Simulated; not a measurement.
# Co2Si: one candidate structure

Aim: relax Co2Si from this start, structure reported for this formula (Pnma, No. 62), and see where it ends.

Method: DFT PBE, scalar-relativistic, plane waves, PAW.

1 further run of the same task is left out (it didn't finish).

### Step 1. The system as given

The structure is orthorhombic, space group Pnma (No. 62). Conventional cell: a = 4.918 Å, b = 3.738 Å, c = 7.109 Å, α = 90.00°, β = 90.00°, γ = 90.00°. Co (site symmetry m) has 5 Si at 2.34 to 2.57 Å and 8 Co at 2.50 to 2.68 Å as nearest neighbours. Co (site symmetry m) is surrounded by 5 Si at 2.32 to 2.62 Å and 8 Co at 2.54 to 2.68 Å. Around Si (site symmetry m) lie 10 Co at 2.32 to 2.62 Å.

Structure file:

```
CELL_PARAMETERS angstrom
4.91800 0.00000 0.00000
0.00000 3.73800 0.00000
0.00000 0.00000 7.10900
ATOMIC_POSITIONS crystal
Co 0.96200 0.75000 0.21800
Co 0.03800 0.25000 0.78200
Co 0.53800 0.25000 0.71800
Co 0.46200 0.75000 0.28200
Co 0.82600 0.75000 0.56200
Co 0.17400 0.25000 0.43800
Co 0.67400 0.25000 0.06200
Co 0.32600 0.75000 0.93800
Si 0.29800 0.75000 0.61100
Si 0.70200 0.25000 0.38900
Si 0.20200 0.25000 0.11100
Si 0.79800 0.75000 0.88900
```

### Step 2. Probe: one point at the start

input.yaml reads:

```yaml
crystal:
  lattice:
    - [4.918, 0.0, 0.0]
    - [0.0, 3.738, 0.0]
    - [0.0, 0.0, 7.109]
  atoms:
    - { symbol: Co, position: [0.962, 0.75, 0.218], spin: 3.0 }
    - { symbol: Co, position: [0.038, 0.25, 0.782], spin: 3.0 }
    - { symbol: Co, position: [0.538, 0.25, 0.718], spin: 3.0 }
    - { symbol: Co, position: [0.462, 0.75, 0.282], spin: 3.0 }
    - { symbol: Co, position: [0.826, 0.75, 0.562], spin: 3.0 }
    - { symbol: Co, position: [0.174, 0.25, 0.438], spin: 3.0 }
    - { symbol: Co, position: [0.674, 0.25, 0.062], spin: 3.0 }
    - { symbol: Co, position: [0.326, 0.75, 0.938], spin: 3.0 }
    - { symbol: Si, position: [0.298, 0.75, 0.611] }
    - { symbol: Si, position: [0.702, 0.25, 0.389] }
    - { symbol: Si, position: [0.202, 0.25, 0.111] }
    - { symbol: Si, position: [0.798, 0.75, 0.889] }
basis:
  ecutwfc: 420
kpoints:
  mp_grid: { grid: [4, 6, 4] }
hamiltonian:
  xc: pbe
scf:
  occupations: { method: gaussian, width: 0.1 }
  lower_state_search: "off"
output:
  forces: true
  stress: true
  eigenvalues: true
  populations: true
magnetization:
  spin_polarized: true
```

On the command line:

```console
$ dft run input.yaml --threads 4 --pin off --max-ram 8192MiB --backend cpu --events-out ev --progress --plain --runs-dir out
```

The program printed, cut to the lines that bear on the results:

```text
[...]
SCF converged after 20 iterations
Magnetization: 3.1237 μB (77.5618 up, 74.4382 down)
Absolute magnetization: 3.8646 μB (∫|ρ↑−ρ↓|, with the PAW one-centre terms)
Spin contamination: 0.0697 ħ² per cell (⟨S²⟩ above its minimum at these occupations)
[...]
Free energy (F): -43557.747466 eV
[...]
E sigma→0 (E₀):  -43557.719931 eV
Entropy (-TS):   -0.055069 eV (-4.589 meV/atom)
Fermi energy:    17.066314 eV
[...]
--- Forces (eV/Å), atoms counted from 1 ---
  atom   1  Co     0.01439616     0.00000000    -0.09871241
  atom   2  Co    -0.01439616     0.00000000     0.09871241
  atom   3  Co    -0.01439616     0.00000000    -0.09871241
[...]
--- Stress (GPa, compression-positive) ---
       -4.661924       0.000000       0.000000
        0.000000      -5.557415       0.000000
        0.000000       0.000000      -4.652746
  P = ⅓ Tr σ = -4.9574 GPa (-49.574 kbar)
--- Band table (eV; the first three rows and the last of 72) ---
[...]
--- Löwdin populations: 12 sites ---
  site symbol       q [e]    m [muB]
     0     Co     16.6105     0.5503
     1     Co     16.6105     0.5503
     2     Co     16.6105     0.5503
     3     Co     16.6105     0.5503
     4     Co     16.6378     0.3184
     5     Co     16.6378     0.3184
     6     Co     16.6378     0.3184
     7     Co     16.6378     0.3184
     8     Si      4.3130    -0.0586
     9     Si      4.3130    -0.0586
    10     Si      4.3130    -0.0586
    11     Si      4.3130    -0.0586
  spilling = 0.011545 (of n_electrons = 152.000000)
```

Wall time 34 s (4 threads of an Arm CPU, shared host); peak memory 1.1 GiB.

Site by site:

```csv
atom,moment in the atom's sphere (μB),Löwdin electrons
Co1,0.55,16.61
Co2,0.55,16.61
Co3,0.55,16.61
Co4,0.55,16.61
Co5,0.32,16.64
Co6,0.32,16.64
Co7,0.32,16.64
Co8,0.32,16.64
Si9,-0.03,4.31
Si10,-0.03,4.31
Si11,-0.03,4.31
Si12,-0.03,4.31
```

The Löwdin counts miss 1.75 of the 152 electrons, which the atomic orbitals do not span, so they are no charges.

The probe gives pressure -5.0 GPa, largest force 0.25 eV/Å, gap on this mesh none (metal). With stress or forces this large, a rough relaxation on a coarse mesh goes ahead of the careful one.

(Part 1 of 3 ends here.)
